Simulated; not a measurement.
# Sb2Ru (Pnnm): cell relaxations under several functionals from a Python script

A script is to give cell relaxations under several functionals; the system is Sb2Ru (Pnnm).

All numbers are computed with an electronic-structure code, driven from Python. The levels of theory stand in the script.

### 1 Starting point

It takes space group Pnnm (No. 58, orthorhombic). The conventional cell has a = 5.951 Å, b = 6.674 Å, c = 3.179 Å, α = 90.00°, β = 90.00°, γ = 90.00°. Sb (site symmetry m) has 3 Ru at 2.63 to 2.65 Å and 1 Sb at 2.86 Å in its first shell of neighbours. Ru (site symmetry 2/m) has 6 Sb at 2.63 to 2.65 Å in its first shell of neighbours.

The script holds or builds the structure itself.

### 2 Script

Contents of lattice_sb2ru.py:

```python
import dft as az
from ase import Atoms
import numpy as np

def edges_and_angles(cell):
    cell = np.asarray(cell)
    a, b, c = np.linalg.norm(cell, axis=1)
    cosines = cell[1] @ cell[2] / (b * c), cell[0] @ cell[2] / (a * c), cell[0] @ cell[1] / (a * b)
    return (a, b, c, *np.degrees(np.arccos(cosines)))

atoms = Atoms(
    ["Sb", "Sb", "Sb", "Sb", "Ru", "Ru"],
    scaled_positions=[
        (0.1812, 0.359, 0.0),
        (0.8188, 0.641, 0.0),
        (0.6812, 0.141, 0.5),
        (0.3188, 0.859, 0.5),
        (0.0, 0.0, 0.0),
        (0.5, 0.5, 0.5),
    ],
    cell=[
        (5.9514, 0.0, 0.0),
        (0.0, 6.6743, 0.0),
        (0.0, 0.0, 3.179),
    ],
    pbc=True,
)
structure = az.Crystal.from_ase(atoms)

calculation = (
    structure.calculation()
    .kpoints(length=32)
    .occupations("cold", width=20 * az.meV)
    .initial_density(normalization="cell")
    .relax(cell=True, force_tolerance=0.05)
)

levels = [("blyp", "d3bj"), ("pbesol", "d3bj"), ("pbesol", "none")]
print("level            a       b       c    alpha   beta  gamma  V/atom  steps")
for name, dispersion in levels:
    seen = []
    run = calculation.functional(name, dispersion=dispersion).session().plan()
    done = run.execute(on_event=lambda e: seen.append(e) if e["event"] == "relax_step" else None)
    cell = done.lattice.cell_ang
    label = name if dispersion == "none" else f"{name}+{dispersion}"
    print("{:13s} {:7.4f} {:7.4f} {:7.4f} {:6.2f} {:6.2f} {:6.2f}".format(label, *edges_and_angles(cell)), f"{abs(np.linalg.det(cell)) / len(done.lattice.sites):7.3f} {len(seen):5d}")
```

### 3 The calls as engine input

The engine receives this input (first run):

```yaml
crystal:
  lattice:
    - [5.9514, 0.0, 0.0]
    - [0.0, 6.6743, 0.0]
    - [0.0, 0.0, 3.179]
  atoms:
    - { symbol: Sb, position: [0.18120000000000003, 0.359, 0.0] }
    - { symbol: Sb, position: [0.8187999999999999, 0.641, 0.0] }
    - { symbol: Sb, position: [0.6812000000000001, 0.141, 0.5] }
    - { symbol: Sb, position: [0.3188, 0.859, 0.5] }
    - { symbol: Ru, position: [0.0, 0.0, 0.0] }
    - { symbol: Ru, position: [0.5, 0.5, 0.5] }
kpoints:
  mp_grid:
    grid: [5, 5, 10]
hamiltonian:
  xc: blyp
  dispersion: d3bj
scf:
  occupations:
    method: cold
    width: 0.02
  initial_density:
    normalization: cell
relax:
  f_tol: 0.05
  cell: {}
```

### 4 Launch

On the command line:

```console
python lattice_sb2ru.py
```

Output:

```text
level            a       b       c    alpha   beta  gamma  V/atom  steps
DeckWarning: basis.ecutwfc = 420 eV, auto-derived from the records' recommended cutoffs: set by Sb (normal level)
blyp+d3bj      5.9710  6.7053  3.2042  90.00  90.00  90.00  21.381     6
pbesol+d3bj    5.9047  6.6015  3.1288  90.00  90.00  90.00  20.327     7
pbesol         5.9568  6.6644  3.1757  90.00  90.00  90.00  21.012     6
```

(Warnings from the package without file and line.)

Wall time 6.4 min (1 thread of Arm Neoverse V1, shared host); peak memory 0.64 GiB.

### 5 Inputs of later runs

The engine's inputs for the other runs:

Run 2, against run 1:

```diff
@@ -17 +17 @@
-  xc: blyp
+  xc: pbesol
```

Run 3, against run 1:

```diff
@@ -17,2 +17,2 @@
-  xc: blyp
-  dispersion: d3bj
+  xc: pbesol
+  dispersion: none
```

### 6 The engine's runs

One row for each of the 3 runs:

| run | functional | dispersion | energy (eV/atom) | final volume (Å³/atom) | SCF cycles in all | CPU time (s) |
| --- | --- | --- | --- | --- | --- | --- |
| 1 | blyp | d3bj | -6299.7157 | 21.38 | 32 | 120 |
| 2 | pbesol | d3bj | -6211.7099 | 20.33 | 34 | 140 |
| 3 | pbesol | none | -6211.1478 | 21.01 | 31 | 120 |

Totals hang on method, basis and potentials, so only like runs compare.

### 7 The relaxation of run 1, step by step

The steps of the relaxation:

```csv
step,E - E(step 1) (eV/cell),largest force component (eV/Å),pressure (GPa),volume (Å³)
1,0.0000,0.1131,2.03,126.27
2,0.0305,0.0607,-3.14,132.08
3,-0.0130,0.0097,-0.14,128.42
4,-0.0131,0.0111,-0.03,128.33
5,-0.0132,0.0007,0.00,128.29
6,-0.0139,0.0007,0.00,128.29
```

Step 1 is the start. Step 6 repeats the geometry before it on a plane-wave basis chosen anew for that cell, so its energy need not be comparable with the rows above. Step 2 was tried and not accepted.

|  | before | after | change |
| --- | --- | --- | --- |
| a (Å) | 5.951 | 5.971 | +0.3 % |
| b (Å) | 6.674 | 6.705 | +0.5 % |
| c (Å) | 3.179 | 3.204 | +0.8 % |
| volume (Å³/atom) | 21.05 | 21.38 | +1.6 % |
| shortest distance (Å) | 2.628 | 2.636 | +0.3 % |
| space group (0.01 Å) | Pnnm | Pnnm | same |

Forces and stress were held to the start's 8 operations: a distortion of lower symmetry was not tested.

### 8 Path of the relaxation of run 3

Relaxation path:

```
step  energy from step 1 (eV/cell)  largest force component (eV/Å)  pressure (GPa)  volume (Å³)
   1                        0.0000                          0.1573           -0.24       126.27
   2                        0.0274                          0.3450            0.05       126.29
   3                       -0.0046                          0.0237            0.00       126.10
   4                       -0.0047                          0.0110            0.03       126.03
   5                       -0.0048                          0.0003            0.00       126.07
   6                       -0.0047                          0.0003            0.00       126.07
```

Step 1 is the start. Step 6 repeats the geometry before it on a plane-wave basis chosen anew for that cell, so its energy need not be comparable with the rows above. Step 2 was tried and not accepted.

|  | before | after | change |
| --- | --- | --- | --- |
| a (Å) | 5.951 | 5.957 | +0.1 % |
| b (Å) | 6.674 | 6.664 | -0.1 % |
| c (Å) | 3.179 | 3.176 | -0.1 % |
| volume (Å³/atom) | 21.05 | 21.01 | -0.2 % |
| shortest distance (Å) | 2.628 | 2.617 | -0.4 % |
| space group (0.01 Å) | Pnnm | Pnnm | same |

Forces and stress were held to the start's 8 operations: a distortion of lower symmetry was not tested.

### 9 Outcome

| quantity | value |
| --- | --- |
| runs compared | 3 |
| relaxed volume | 20.33 (pbesol d3bj) to 21.38 Å³/atom (blyp d3bj) |

What this shows: From smallest to largest: PBEsol+D3BJ (20.33 Å³ an atom, -3.4 % against the start), PBEsol (21.01 Å³ an atom, -0.2 % against the start) and BLYP+D3BJ (21.38 Å³ an atom, +1.6 % against the start). The spread is 5.2 % in volume. In run 1, the volume grew by 1.6 % over 3 moves, and the space group stayed Pnnm. In run 3, over 3 moves the cell shrank by 0.2 % in volume, and the space group stayed Pnnm. Notes:
- Spin is left out of this run.
